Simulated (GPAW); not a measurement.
Crystal: VGe3.

```
Ge V
1.0
     4.76800    0.00000    0.00000
     0.00000    4.76800    0.00000
     0.00000    0.00000    4.76800
Ge V
6 2
Direct
  0.00000 0.50000 0.25000
  0.00000 0.50000 0.75000
  0.50000 0.25000 0.00000
  0.75000 0.00000 0.50000
  0.50000 0.75000 0.00000
  0.25000 0.00000 0.50000
  0.50000 0.50000 0.50000
  0.00000 0.00000 0.00000
```

Base run:

- Program: GPAW 26.7.0
- Functional: PBEsol
- Potentials or basis: PAW data sets generated in the run's folder for this functional
- Cutoff: 600 eV
- Basis: pw
- k mesh: 5 × 5 × 5
- Occupations: fermi-dirac, width 0.05 eV
- Spin: collinear spin, ferromagnetic start
- Starting moments: [0.0, 0.0, 0.0, 0.0, 0.0, 0.0, 2.0, 2.0] μB
- Hubbard terms: V d U = 8 eV

Its results: pressure 46.2 GPa; net moment 5.57 μB per cell; site moments Ge -0.01; V +2.58 μB.

**Question.** After a change of settings the same cell gave: pressure 28.5 GPa; net moment 3.61 μB per cell; site moments Ge -0.04; V +1.77 μB. Which change was it?
A. k mesh from 5 × 5 × 5 to 6 × 6 × 6; hubbard terms from V d U = 8 eV to none
B. hubbard terms from V d U = 8 eV to V d U = 6 eV
C. hubbard terms from V d U = 8 eV to V d U = 3 eV
D. hubbard terms from V d U = 8 eV to none

**Answer.** C.

Caveats: the pressure on the cell as given is tens of GPa; the U is typed as a test and isn't derived for this compound.

Not every run made on this cell is shown here.

Wall time of the runs with 8 atoms in the input: PBEsol single point, 4 min on one thread of Arm Neoverse V1; PBEsol+U band structure (6 runs), 4.5 to 5.1 min each on one thread of AMD EPYC 9R45 (Zen 5); PBEsol band structure, 4.8 min on one thread of AMD EPYC 9R45 (Zen 5). The times give a sense of scale, and aren't a controlled comparison. The hosts were shared, so the times are rough.
